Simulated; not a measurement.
# Br− with CS₂: structure and interaction energy, part 2 of 3

Gaussian basis. The steps go on from the part before.

## (7) B97M-V/def2-TZVPPD

The inputs:

ab/in.yaml

```yaml
crystal:
  periodic: [false, false, false]
  atoms:
    - {symbol: Br, position_ang: [0.712111, -0.244483, -3.287779]}
    - {symbol: S, position_ang: [-0.408988, 0.293002, -0.431313]}
    - {symbol: C, position_ang: [-0.267922, 0.101594, 1.090725]}
    - {symbol: S, position_ang: [-0.035100, -0.150213, 2.628367]}
basis:
  gaussian: {orbitals: "def2-TZVPPD.json"}
total_charge: -1
hamiltonian: {xc: {name: B97M-V}}
```

a/in.yaml

```yaml
crystal:
  periodic: [false, false, false]
  atoms:
    - {symbol: Br, position_ang: [0.712111, -0.244483, -3.287779]}
basis:
  gaussian:
    orbitals: "def2-TZVPPD.json"
    ghost_atoms:
      - {symbol: S, position_ang: [-0.408988, 0.293002, -0.431313]}
      - {symbol: C, position_ang: [-0.267922, 0.101594, 1.090725]}
      - {symbol: S, position_ang: [-0.035100, -0.150213, 2.628367]}
total_charge: -1
hamiltonian: {xc: {name: B97M-V}}
```

b/in.yaml

```yaml
crystal:
  periodic: [false, false, false]
  atoms:
    - {symbol: S, position_ang: [-0.408988, 0.293002, -0.431313]}
    - {symbol: C, position_ang: [-0.267922, 0.101594, 1.090725]}
    - {symbol: S, position_ang: [-0.035100, -0.150213, 2.628367]}
basis:
  gaussian:
    orbitals: "def2-TZVPPD.json"
    ghost_atoms:
      - {symbol: Br, position_ang: [0.712111, -0.244483, -3.287779]}
hamiltonian: {xc: {name: B97M-V}}
```

One command serves all of them, each in its own folder.

Command:

```
> dft run in.yaml --threads 4 --pin off --events-out ev --progress --plain --max-ram 9574MiB
```

ab printed, cut to the lines that bear on the results:

```text
Functional definition: B97M-V
  name "B97M-V"
  cite "Mardirossian & Head-Gordon, J. Chem. Phys. 142, 074111 (2015) doi:10.1063/1.4907719"
  cite "Becke, J. Chem. Phys. 107, 8554 (1997) doi:10.1063/1.475007"
  cite "Vydrov & Van Voorhis, J. Chem. Phys. 133, 244103 (2010) doi:10.1063/1.3521275"
  # Of w^i u^j: cxij and so on, Table III.
[...]
  gx(w, u) = cx00 + cx01*u + cx02*u^2 + (cx10 + cx11*u)*w
[...]
  gos(w, u) = cos00 + cos01*u + cos03*u^3 + cos10*w + cos32*w^3*u^2
[...]
      + integral(e_c_pw_mod_opposite_spin*gos(b97_w_opposite, b97_u_opposite)) + vv10(b, c)
1230 factors; their error is unknown
[...]
mean field -92739.74982431 eV, -3408.1229447831 hartree, gradient 2.5e-5 eV, S^2 0.000000; 0 other end points of the search recorded, 0 dependent functions left out
reference -92739.74991114 eV, -3408.1229479742 hartree; 37, 37 occupied and 159, 159 virtual orbitals, 1230 factors
Total energy: -92739.74991114 eV, -3408.1229479742 hartree
```

Log of a, cut to the lines that bear on the results:

```text
[... 5 set-up lines as earlier in the session ...]
  # Of w^i u^j: cxij and so on, Table III.
[...]
  gx(w, u) = cx00 + cx01*u + cx02*u^2 + (cx10 + cx11*u)*w
[...]
  gos(w, u) = cos00 + cos01*u + cos03*u^3 + cos10*w + cos32*w^3*u^2
[...]
      + integral(e_c_pw_mod_opposite_spin*gos(b97_w_opposite, b97_u_opposite)) + vv10(b, c)
1206 factors; their error is unknown
[...]
mean field -70035.96334103 eV, -2573.7741807019 hartree, gradient 1.2e-5 eV, S^2 0.000000; 0 other end points of the search recorded, 0 dependent functions left out
reference -70035.96341567 eV, -2573.7741834450 hartree; 18, 18 occupied and 178, 178 virtual orbitals, 1206 factors
Total energy: -70035.96341567 eV, -2573.7741834450 hartree
```

b printed, cut to the lines that bear on the results:

```text
[... 5 set-up lines as earlier in the session ...]
  # Of w^i u^j: cxij and so on, Table III.
[...]
  gx(w, u) = cx00 + cx01*u + cx02*u^2 + (cx10 + cx11*u)*w
[...]
  gos(w, u) = cos00 + cos01*u + cos03*u^3 + cos10*w + cos32*w^3*u^2
[...]
      + integral(e_c_pw_mod_opposite_spin*gos(b97_w_opposite, b97_u_opposite)) + vv10(b, c)
1224 factors; their error is unknown
[...]
mean field -22703.38214295 eV, -834.3339048482 hartree, gradient 2.6e-5 eV, S^2 0.000000; 0 other end points of the search recorded, 0 dependent functions left out
reference -22703.38222940 eV, -834.3339080252 hartree; 19, 19 occupied and 177, 177 virtual orbitals, 1224 factors
Total energy: -22703.38222940 eV, -834.3339080252 hartree
```

Times: 6 s (ab), 4.2 s (a), 4.1 s (b) on 4 threads of Arm Neoverse V1, shared host.

E(ab) − E(a) − E(b) = -404 meV.

## (8) CCSD(T)/def2-TZVPPD

Each input of step 7 (ab, a, b) changes in the same lines:

```diff
-hamiltonian: {xc: {name: B97M-V}}
+correlation: {method: ccsd_t}
```

The same command starts each run, in its folder.

Command:

```
> dft run in.yaml --threads 4 --pin off --events-out ev --progress --plain --max-ram 9574MiB
```

Log of ab, cut to the lines that bear on the results:

```text
Functional definition: HF
  name "HF"
  cite "Fock, Z. Phys. 61, 126 (1930) doi:10.1007/BF01340294"
[... 1 set-up line as earlier in the session ...]
[...]
1185 factors; integrals over basis functions are off by at most 9.2e-4 eV
[...]
mean field -92667.00825739 eV, -3405.4497415048 hartree, gradient 1.8e-6 eV, S^2 0.000000; 0 other end points of the search recorded, 0 dependent functions left out
20 core orbitals not correlated: weight in the atoms' cores, before any rotation towards them, 1.000 or more for the frozen orbitals, at most 0.000 for the correlated occupied ones
reference -92667.00825739 eV, -3405.4497415048 hartree; 17, 17 occupied and 159, 159 virtual orbitals, 1185 factors
second order -21.52800866 eV of doubles, -0.00000000 eV of singles
cycle   1  -21.14580402 eV  change    3.8e-1 eV  update   1.4e-1
[...]
cycle  12  -21.92379648 eV  change    1.3e-5 eV  update   1.1e-5
perturbative correction -1.25529581 eV, -0.0461312700 hartree
Total energy: -92690.18734967 eV, -3406.3015574349 hartree
```

a printed, cut to the lines that bear on the results:

```text
[... 4 set-up lines as earlier in the session ...]
[...]
1187 factors; integrals over basis functions are off by at most 9.1e-4 eV
[...]
mean field -70000.93992085 eV, -2572.4870937500 hartree, gradient 7.4e-6 eV, S^2 0.000000; 0 other end points of the search recorded, 0 dependent functions left out
9 core orbitals not correlated: weight in the atoms' cores, before any rotation towards them, 1.000 or more for the frozen orbitals, at most 0.000 for the correlated occupied ones
reference -70000.93992085 eV, -2572.4870937500 hartree; 9, 9 occupied and 178, 178 virtual orbitals, 1187 factors
second order -7.77119000 eV of doubles, -0.00000000 eV of singles
cycle   1  -7.75933124 eV  change    1.2e-2 eV  update   4.2e-2
[...]
cycle   9  -7.91836641 eV  change   -1.7e-6 eV  update   1.0e-5
perturbative correction -0.25710757 eV, -0.0094485289 hartree
Total energy: -70009.11539483 eV, -2572.7875368771 hartree
```

Log of b, cut to the lines that bear on the results:

```text
[... 4 set-up lines as earlier in the session ...]
[...]
1145 factors; integrals over basis functions are off by at most 9.2e-4 eV
[...]
mean field -22665.93658540 eV, -832.9578059897 hartree, gradient 1.9e-6 eV, S^2 0.000000; 0 other end points of the search recorded, 0 dependent functions left out
11 core orbitals not correlated: weight in the atoms' cores, before any rotation towards them, 1.000 or more for the frozen orbitals, at most 0.000 for the correlated occupied ones
reference -22665.93658540 eV, -832.9578059897 hartree; 8, 8 occupied and 177, 177 virtual orbitals, 1145 factors
second order -13.53321130 eV of doubles, -0.00000000 eV of singles
cycle   1  -13.25926268 eV  change    2.7e-1 eV  update   1.3e-1
[...]
cycle  10  -13.86031949 eV  change    5.5e-6 eV  update   1.0e-5
perturbative correction -0.97228584 eV, -0.0357308455 hartree
Total energy: -22680.76919073 eV, -833.5028941817 hartree
```

Times: 24 s (ab), 8.5 s (a), 8 s (b) on 4 threads of Arm Neoverse V1, shared host; peak memory 1.5 GiB.

Interaction energy, ab − a − b: -303 meV.

## (9) MP2/def2-QZVPPD

Changes to ab/in.yaml since step 8:

```diff
@@ -8,4 +8,4 @@
 basis:
-  gaussian: {orbitals: "def2-TZVPPD.json"}
+  gaussian: {orbitals: "def2-QZVPPD.json"}
 total_charge: -1
-correlation: {method: ccsd_t}
+correlation: {method: mp2}
```

Changes to a/in.yaml since step 8:

```diff
@@ -6,3 +6,3 @@
   gaussian:
-    orbitals: "def2-TZVPPD.json"
+    orbitals: "def2-QZVPPD.json"
     ghost_atoms:
@@ -12,2 +12,2 @@
 total_charge: -1
-correlation: {method: ccsd_t}
+correlation: {method: mp2}
```

Changes to b/in.yaml since step 8:

```diff
@@ -8,5 +8,5 @@
   gaussian:
-    orbitals: "def2-TZVPPD.json"
+    orbitals: "def2-QZVPPD.json"
     ghost_atoms:
       - {symbol: Br, position_ang: [0.712111, -0.244483, -3.287779]}
-correlation: {method: ccsd_t}
+correlation: {method: mp2}
```

The same command starts each run, in its folder.

Command:

```
> dft run in.yaml --threads 4 --pin off --events-out ev --progress --plain --max-ram 9574MiB
```

Output in ab, cut to the lines that bear on the results:

```text
[... 4 set-up lines as earlier in the session ...]
[...]
1964 factors; integrals over basis functions are off by at most 9.9e-4 eV
[...]
mean field -92668.94527858 eV, -3405.5209257208 hartree, gradient 1.7e-6 eV, S^2 0.000000; 0 other end points of the search recorded, 0 dependent functions left out
20 core orbitals not correlated: weight in the atoms' cores, before any rotation towards them, 1.000 or more for the frozen orbitals, at most 0.000 for the correlated occupied ones
reference -92668.94527858 eV, -3405.5209257208 hartree; 17, 17 occupied and 282, 282 virtual orbitals, 1964 factors
second order -31.22888853 eV of doubles, -0.00000000 eV of singles
Total energy: -92700.17416712 eV, -3406.6685662067 hartree
```

Log of a, cut to the lines that bear on the results:

```text
[... 4 set-up lines as earlier in the session ...]
[...]
1966 factors; integrals over basis functions are off by at most 9.8e-4 eV
[...]
mean field -70002.26016717 eV, -2572.5356119074 hartree, gradient 5.6e-6 eV, S^2 0.000000; 0 other end points of the search recorded, 0 dependent functions left out
9 core orbitals not correlated: weight in the atoms' cores, before any rotation towards them, 1.000 or more for the frozen orbitals, at most 0.000 for the correlated occupied ones
reference -70002.26016717 eV, -2572.5356119074 hartree; 9, 9 occupied and 301, 301 virtual orbitals, 1966 factors
second order -16.44278380 eV of doubles, -0.00000000 eV of singles
Total energy: -70018.70295097 eV, -2573.1398730668 hartree
```

b printed, cut to the lines that bear on the results:

```text
[... 4 set-up lines as earlier in the session ...]
[...]
1961 factors; integrals over basis functions are off by at most 9.9e-4 eV
[...]
mean field -22666.55078934 eV, -832.9803775683 hartree, gradient 2.7e-6 eV, S^2 0.000000; 0 other end points of the search recorded, 0 dependent functions left out
11 core orbitals not correlated: weight in the atoms' cores, before any rotation towards them, 1.000 or more for the frozen orbitals, at most 0.000 for the correlated occupied ones
reference -22666.55078934 eV, -832.9803775683 hartree; 8, 8 occupied and 300, 300 virtual orbitals, 1961 factors
second order -14.52327380 eV of doubles, -0.00000000 eV of singles
Total energy: -22681.07406314 eV, -833.5140980363 hartree
```

Wall times: 10 s (ab), 5.5 s (a), 6 s (b) on 4 threads of Arm Neoverse V1, shared host; peak memory 1.1 GiB.

Interaction energy, ab − a − b: -397 meV.

## (10) Hartree-Fock/STO-3G

Changes to ab/in.yaml since step 9:

```diff
@@ -8,4 +8,4 @@
 basis:
-  gaussian: {orbitals: "def2-QZVPPD.json"}
+  gaussian: {orbitals: STO-3G}
 total_charge: -1
-correlation: {method: mp2}
+hamiltonian: {xc: hf}
```

Changes to a/in.yaml since step 9:

```diff
@@ -6,3 +6,3 @@
   gaussian:
-    orbitals: "def2-QZVPPD.json"
+    orbitals: STO-3G
     ghost_atoms:
@@ -12,2 +12,2 @@
 total_charge: -1
-correlation: {method: mp2}
+hamiltonian: {xc: hf}
```

Changes to b/in.yaml since step 9:

```diff
@@ -8,5 +8,5 @@
   gaussian:
-    orbitals: "def2-QZVPPD.json"
+    orbitals: STO-3G
     ghost_atoms:
       - {symbol: Br, position_ang: [0.712111, -0.244483, -3.287779]}
-correlation: {method: mp2}
+hamiltonian: {xc: hf}
```

Each run has its own folder and the same command.

Command:

```
> dft run in.yaml --threads 4 --pin off --events-out ev --progress --plain --max-ram 9574MiB
```

Output in ab, cut to the lines that bear on the results:

```text
[... 4 set-up lines as earlier in the session ...]
[...]
437 factors; integrals over basis functions are off by at most 2.0e-5 eV
[...]
mean field -91654.89433106 eV, -3368.2552407479 hartree, gradient 2.0e-5 eV, S^2 0.000000; 0 other end points of the search recorded, 0 dependent functions left out
reference -91654.89433106 eV, -3368.2552407479 hartree; 37, 37 occupied and 4, 4 virtual orbitals, 437 factors
Total energy: -91654.89433106 eV, -3368.2552407479 hartree
```

Output in a, cut to the lines that bear on the results:

```text
[... 4 set-up lines as earlier in the session ...]
[...]
358 factors; integrals over basis functions are off by at most 1.4e-3 eV
[...]
mean field -69240.45906896 eV, -2544.5399379156 hartree, gradient 5.5e-5 eV, S^2 0.000000; 0 other end points of the search recorded, 0 dependent functions left out
reference -69240.45906896 eV, -2544.5399379156 hartree; 18, 18 occupied and 23, 23 virtual orbitals, 358 factors
Total energy: -69240.45906896 eV, -2544.5399379156 hartree
```

b printed, cut to the lines that bear on the results:

```text
[... 4 set-up lines as earlier in the session ...]
[...]
350 factors; integrals over basis functions are off by at most 3.6e-4 eV
[...]
mean field -22414.64953036 eV, -823.7231770455 hartree, gradient 2.4e-5 eV, S^2 0.000000; 0 other end points of the search recorded, 0 dependent functions left out
reference -22414.64953036 eV, -823.7231770455 hartree; 19, 19 occupied and 22, 22 virtual orbitals, 350 factors
Total energy: -22414.64953036 eV, -823.7231770455 hartree
```

They took 0.15 s (ab), 0.1 s (a), 0.1 s (b) on 4 threads of Arm Neoverse V1, shared host.

Interaction energy, ab − a − b: +214 meV.

## (11) SPW92/def2-SVP

Changes to ab/in.yaml since step 10:

```diff
@@ -8,4 +8,4 @@
 basis:
-  gaussian: {orbitals: STO-3G}
+  gaussian: {orbitals: def2-SVP}
 total_charge: -1
-hamiltonian: {xc: hf}
+hamiltonian: {xc: lda}
```

Changes to a/in.yaml since step 10:

```diff
@@ -6,3 +6,3 @@
   gaussian:
-    orbitals: STO-3G
+    orbitals: def2-SVP
     ghost_atoms:
@@ -12,2 +12,2 @@
 total_charge: -1
-hamiltonian: {xc: hf}
+hamiltonian: {xc: lda}
```

Changes to b/in.yaml since step 10:

```diff
@@ -8,5 +8,5 @@
   gaussian:
-    orbitals: STO-3G
+    orbitals: def2-SVP
     ghost_atoms:
       - {symbol: Br, position_ang: [0.712111, -0.244483, -3.287779]}
-hamiltonian: {xc: hf}
+hamiltonian: {xc: lda}
```

Each run has its own folder and the same command.

Command:

```
> dft run in.yaml --threads 4 --pin off --events-out ev --progress --plain --max-ram 9574MiB
```

ab printed, cut to the lines that bear on the results:

```text
Functional definition: SPW92
  name "SPW92"
  cite "Dirac, Proc. Camb. Phil. Soc. 26, 376 (1930) doi:10.1017/S0305004100016108"
  cite "Slater, Phys. Rev. 81, 385 (1951) doi:10.1103/PhysRev.81.385"
  cite "Perdew & Wang, Phys. Rev. B 45, 13244 (1992) doi:10.1103/PhysRevB.45.13244"
[...]
913 factors; their error is unknown
[...]
mean field -92559.22684394 eV, -3401.4888476174 hartree, gradient 3.4e-5 eV, S^2 0.000000; 0 other end points of the search recorded, 0 dependent functions left out
reference -92559.22686760 eV, -3401.4888484868 hartree; 37, 37 occupied and 45, 45 virtual orbitals, 913 factors
Total energy: -92559.22686760 eV, -3401.4888484868 hartree
```

Log of a, cut to the lines that bear on the results:

```text
[... 5 set-up lines as earlier in the session ...]
[...]
719 factors; their error is unknown
[...]
mean field -69942.21665731 eV, -2570.3290536188 hartree, gradient 7.9e-5 eV, S^2 0.000000; 0 other end points of the search recorded, 0 dependent functions left out
reference -69942.21668126 eV, -2570.3290544991 hartree; 18, 18 occupied and 64, 64 virtual orbitals, 719 factors
Total energy: -69942.21668126 eV, -2570.3290544991 hartree
```

Output in b, cut to the lines that bear on the results:

```text
[... 5 set-up lines as earlier in the session ...]
[...]
862 factors; their error is unknown
[...]
mean field -22616.26410072 eV, -831.1323758472 hartree, gradient 7.4e-5 eV, S^2 0.000000; 0 other end points of the search recorded, 0 dependent functions left out
reference -22616.26412001 eV, -831.1323765559 hartree; 19, 19 occupied and 63, 63 virtual orbitals, 862 factors
Total energy: -22616.26412001 eV, -831.1323765559 hartree
```

Times: 0.35 s (ab), 0.25 s (a), 0.25 s (b) on 4 threads of Arm Neoverse V1, shared host.

E(ab) − E(a) − E(b) = -746 meV.

(Part 2 of 3 ends here.)
